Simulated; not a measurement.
# CH₅BSSi: single points with varied inputs, part 2 of 2

Gaussian basis; the settings change from run to run. Earlier steps stand in the parts before.

## 7. B2PLYP/cc-pVTZ

in.yaml reads:

```yaml
crystal:
  periodic: [false, false, false]
  atoms:
    - {symbol: S, position_ang: [-0.744102, 0.419598, -1.434633]}
    - {symbol: C, position_ang: [-0.256478, 0.670709, 0.282169]}
    - {symbol: B, position_ang: [0.880330, -0.146161, -0.453793]}
    - {symbol: Si, position_ang: [-0.166188, -1.106390, 0.871088]}
    - {symbol: H, position_ang: [-0.154467, 1.502515, -1.991354]}
    - {symbol: H, position_ang: [-0.406235, 1.656434, 0.704912]}
    - {symbol: H, position_ang: [1.942543, 0.104762, -0.924005]}
    - {symbol: H, position_ang: [-1.354732, -1.976807, 0.669443]}
    - {symbol: H, position_ang: [0.347930, -1.170758, 2.259073]}
basis:
  gaussian: {orbitals: cc-pVTZ}
hamiltonian: {xc: {name: B2PLYP}}
```

Started as:

```
$ dft run in.yaml --threads 2 --pin off --events-out ev --progress --plain --max-ram 4352MiB
```

Standard output, cut to the lines that bear on the results:

```text
Functional definition: B2PLYP
  name "B2PLYP"
  cite "Grimme, J. Chem. Phys. 124, 034108 (2006) doi:10.1063/1.2148954"
  cite "Becke, Phys. Rev. A 38, 3098 (1988) doi:10.1103/PhysRevA.38.3098"
  cite "Lee, Yang & Parr, Phys. Rev. B 37, 785 (1988) doi:10.1103/PhysRevB.37.785"
[...]
1127 factors; integrals over basis functions are off by at most 9.8e-4 eV
[...]
mean field -20493.37895694 eV, -753.1177857563 hartree, gradient 5.9e-6 eV, S^2 0.000000; 0 other end points of the search recorded, 0 dependent functions left out
12 core orbitals not correlated: weight in the atoms' cores, before any rotation towards them, 1.000 or more for the frozen orbitals, at most 0.000 for the correlated occupied ones
reference -20493.37911952 eV, -753.1177917311 hartree; 11, 11 occupied and 175, 175 virtual orbitals, 1127 factors
second order -19.55141674 eV of doubles, -0.00000000 eV of singles
Total energy: -20498.65800204 eV, -753.3117870856 hartree
```

Run time: 5.5 s. Hardware: 2 threads of Arm Neoverse V2, shared host.

## 8. r2SCANh/def2-TZVPD

Options: charge +1, multiplicity 2, atoms shaken by 0.15 Å, the search for lower states set to off.

in.yaml reads:

```yaml
crystal:
  periodic: [false, false, false]
  atoms:
    - {symbol: S, position_ang: [-0.827231, 0.427585, -1.425010]}
    - {symbol: C, position_ang: [-0.319518, 0.629699, 0.159001]}
    - {symbol: B, position_ang: [0.618292, -0.082805, -0.382294]}
    - {symbol: Si, position_ang: [-0.217761, -0.966965, 1.116818]}
    - {symbol: H, position_ang: [-0.195303, 1.575614, -2.058286]}
    - {symbol: H, position_ang: [-0.390304, 1.539254, 0.868123]}
    - {symbol: H, position_ang: [1.852300, 0.060376, -0.738173]}
    - {symbol: H, position_ang: [-1.088327, -1.899287, 0.634402]}
    - {symbol: H, position_ang: [0.144706, -1.385123, 2.294450]}
basis:
  gaussian: {orbitals: def2-TZVPD}
total_charge: 1
magnetization: {spin_polarized: true, initial_magnetization: 1}
hamiltonian: {xc: {name: r2SCANh}}
scf: {lower_state_search: off}
output: {forces: true}
```

Same command.

Standard output, cut to the lines that bear on the results:

```text
Functional definition: r2SCANh
  name "r2SCANh"
  cite "Bursch, Neugebauer, Ehlert & Grimme, J. Chem. Phys. 156, 134105 (2022) doi:10.1063/5.0086040"
  cite "Furness, Kaplan, Ning, Perdew & Sun, J. Phys. Chem. Lett. 11, 8208 (2020) doi:10.1021/acs.jpclett.0c02405"
  cite "Furness, Kaplan, Ning, Perdew & Sun, J. Phys. Chem. Lett. 11, 9248 (2020) doi:10.1021/acs.jpclett.0c03077"
  parent r2scan
[...]
1162 factors; their error is unknown
[...]
mean field -20493.81633393 eV, -753.1338590644 hartree, gradient 3.7e-6 eV, S^2 0.759218; 0 other end points of the search recorded, 0 dependent functions left out
[...]
reference -20493.81634943 eV, -753.1338596339 hartree; 23, 22 occupied and 185, 186 virtual orbitals, 1162 factors
Total energy: -20493.81634943 eV, -753.1338596339 hartree
Atom 0 at    -0.827231     0.427585    -1.425010 Å, force    -1.170604     0.832158    -3.569493 eV/Å
Atom 1 at    -0.319518     0.629699     0.159001 Å, force    -5.890601     7.668566     8.739977 eV/Å
Atom 2 at     0.618292    -0.082805    -0.382294 Å, force    11.148475    -3.144424    -5.952952 eV/Å
Atom 3 at    -0.217761    -0.966965     1.116818 Å, force    -1.784511     0.336599    -2.739423 eV/Å
Atom 4 at    -0.195303     1.575614    -2.058286 Å, force    -0.594626    -1.515958     0.963835 eV/Å
Atom 5 at    -0.390304     1.539254     0.868123 Å, force    -0.120220    -1.276160    -1.412418 eV/Å
Atom 6 at     1.852300     0.060376    -0.738173 Å, force    -1.799820    -0.817483     0.561946 eV/Å
Atom 7 at    -1.088327    -1.899287     0.634402 Å, force    -1.757783    -1.743552    -1.099425 eV/Å
Atom 8 at     0.144706    -1.385123     2.294450 Å, force     1.969690    -0.339747     4.507953 eV/Å
Dipole moment:     0.091021     0.245951     0.228064 e Å
Checks for a lower state left out: stability, starts, cluster_reference, orbital_swaps, neighbouring_geometries, increment
```

Wall time 11 s (2 threads of Arm Neoverse V2, shared host); peak memory 0.59 GiB.

Largest force 13.034 eV/Å, ⟨S²⟩ 0.759.

## 9. r2SCAN/6-31G

Options: D4 dispersion.

in.yaml reads:

```yaml
crystal:
  periodic: [false, false, false]
  atoms:
    - {symbol: S, position_ang: [-0.744102, 0.419598, -1.434633]}
    - {symbol: C, position_ang: [-0.256478, 0.670709, 0.282169]}
    - {symbol: B, position_ang: [0.880330, -0.146161, -0.453793]}
    - {symbol: Si, position_ang: [-0.166188, -1.106390, 0.871088]}
    - {symbol: H, position_ang: [-0.154467, 1.502515, -1.991354]}
    - {symbol: H, position_ang: [-0.406235, 1.656434, 0.704912]}
    - {symbol: H, position_ang: [1.942543, 0.104762, -0.924005]}
    - {symbol: H, position_ang: [-1.354732, -1.976807, 0.669443]}
    - {symbol: H, position_ang: [0.347930, -1.170758, 2.259073]}
basis:
  gaussian: {orbitals: 6-31G}
hamiltonian: {xc: {name: r2SCAN}, dispersion: d4}
output: {forces: true}
```

Launched as before.

Standard output, cut to the lines that bear on the results:

```text
Functional definition: r2SCAN
  name "r2SCAN"
  cite "Furness, Kaplan, Ning, Perdew & Sun, J. Phys. Chem. Lett. 11, 8208 (2020) doi:10.1021/acs.jpclett.0c02405"
  cite "Furness, Kaplan, Ning, Perdew & Sun, J. Phys. Chem. Lett. 11, 9248 (2020) doi:10.1021/acs.jpclett.0c03077"
  parent r2scan
[...]
693 factors; integrals over basis functions are off by at most 2.4e-4 eV
[...]
mean field -20499.50528296 eV, -753.3429240851 hartree, gradient 1.6e-5 eV, S^2 0.000000; 0 other end points of the search recorded, 0 dependent functions left out
[...]
reference -20499.50529212 eV, -753.3429244218 hartree; 23, 23 occupied and 31, 31 virtual orbitals, 693 factors
Total energy: -20499.55492682 eV, -753.3447484632 hartree
Atom 0 at    -0.744102     0.419598    -1.434633 Å, force    -1.903085    -0.430730    -2.597691 eV/Å
Atom 1 at    -0.256478     0.670709     0.282169 Å, force     0.581652     1.065441     1.551357 eV/Å
Atom 2 at     0.880330    -0.146161    -0.453793 Å, force     1.240577    -0.007176     0.279715 eV/Å
Atom 3 at    -0.166188    -1.106390     0.871088 Å, force    -0.030726    -1.139438     0.831486 eV/Å
Atom 4 at    -0.154467     1.502515    -1.991354 Å, force     0.284213     0.757054    -0.441360 eV/Å
Atom 5 at    -0.406235     1.656434     0.704912 Å, force     0.046746    -0.067734     0.115103 eV/Å
Atom 6 at     1.942543     0.104762    -0.924005 Å, force    -0.071644    -0.022264     0.034096 eV/Å
Atom 7 at    -1.354732    -1.976807     0.669443 Å, force    -0.252574    -0.161007    -0.056216 eV/Å
Atom 8 at     0.347930    -1.170758     2.259073 Å, force     0.104842     0.005853     0.283511 eV/Å
Dipole moment:    -0.101188     0.422287    -0.182063 e Å
```

It took 2 s on 2 threads of Arm Neoverse V2, shared host.

Largest force 3.249 eV/Å, dipole 2.26 D.

## 10. wB97/x2c-TZVPPall

Options: atoms shaken by 0.08 Å, the search for lower states set to off.

in.yaml reads:

```yaml
crystal:
  periodic: [false, false, false]
  atoms:
    - {symbol: S, position_ang: [-0.736219, 0.396606, -1.407320]}
    - {symbol: C, position_ang: [-0.376078, 0.749326, 0.403118]}
    - {symbol: B, position_ang: [0.862006, -0.215602, -0.293175]}
    - {symbol: Si, position_ang: [-0.222802, -1.200359, 0.982813]}
    - {symbol: H, position_ang: [-0.151120, 1.519950, -2.116780]}
    - {symbol: H, position_ang: [-0.365197, 1.675376, 0.614283]}
    - {symbol: H, position_ang: [1.884013, 0.034429, -0.921004]}
    - {symbol: H, position_ang: [-1.333966, -1.945080, 0.651519]}
    - {symbol: H, position_ang: [0.232566, -1.210821, 2.148954]}
basis:
  gaussian: {orbitals: x2c-TZVPPall}
hamiltonian: {xc: {name: wB97}}
scf: {lower_state_search: off}
```

Launched as before.

Standard output, cut to the lines that bear on the results:

```text
Functional definition: wB97
  name "wB97"
  cite "Chai & Head-Gordon, J. Chem. Phys. 128, 084106 (2008) doi:10.1063/1.2834918"
  cite "Becke, J. Chem. Phys. 107, 8554 (1997) doi:10.1063/1.475007"
[...]
  # The coefficients of nought are those of the uniform gas.
[...]
      + integral(e_c_pw_opposite_spin*poly(b97_u_opposite, 1, cos1, cos2, cos3, cos4))
[...]
1239 factors; their error is unknown
396 factors; integrals over basis functions are off by at most 2.8e-5 eV
[...]
mean field -20551.56944879 eV, -755.2562468890 hartree, gradient 3.4e-6 eV, S^2 0.000000; 0 other end points of the search recorded, 0 dependent functions left out
reference -20551.56943755 eV, -755.2562464759 hartree; 23, 23 occupied and 193, 193 virtual orbitals, 1239 factors
Total energy: -20551.56943755 eV, -755.2562464759 hartree
Relativity: scalar
Checks for a lower state left out: stability, starts, cluster_reference, orbital_swaps, neighbouring_geometries, increment
```

Run time: 4.1 s. Hardware: 2 threads of Arm Neoverse V2, shared host.

## 11. All runs side by side

```
               level  charge  multiplicity  geometry  functions  energy (eV)   time
   B3LYP5/def2-TZVPD       0             1    shaken        208   -20501.901  2.5 s
      PBE-QIDH/6-31G       0             1   relaxed         54   -20484.004  2.2 s
       B2PLYP/6-31G*      -1             2   relaxed         78   -20492.582   12 s
 PBEsol/x2c-TZVPPall       0             1   relaxed        216   -20502.249  2.5 s
CAM-B3LYP/def2-TZVPD       0             1   relaxed        208   -20506.445  6.5 s
      B2PLYP/cc-pVTZ       0             1   relaxed        198   -20498.658  5.5 s
  r2SCANh/def2-TZVPD       1             2    shaken        208   -20493.816   11 s
        r2SCAN/6-31G       0             1   relaxed         54   -20499.555    2 s
   wB97/x2c-TZVPPall       0             1    shaken        216   -20551.569  4.1 s
```

## 12. Results

What follows sums up all 2 parts.

```
                                         quantity                value
                                             runs                    9
                                         quickest    r2SCAN/6-31G, 2 s
                                          slowest  B2PLYP/6-31G*, 12 s
spread of total energies, same state and geometry              22.4 eV
                  dipole, same state and geometry       1.79 to 2.26 D
```

B2PLYP/6-31G* took 6 times as long as r2SCAN/6-31G. The jobs differ in tasks and options as well as level. Some of these runs are scalar-relativistic and others not, which shifts the totals of all-electron atoms past neon by eV; core potentials, where a basis has them, take the core out of the total altogether. At the PBE0-D4/def2-TZVP geometry and in the same state, runs without warnings or point charges leave forces up to 3.25 eV/Å (r2SCAN/6-31G). At that geometry and state the dipole changes by 26 % between the lowest and highest value.
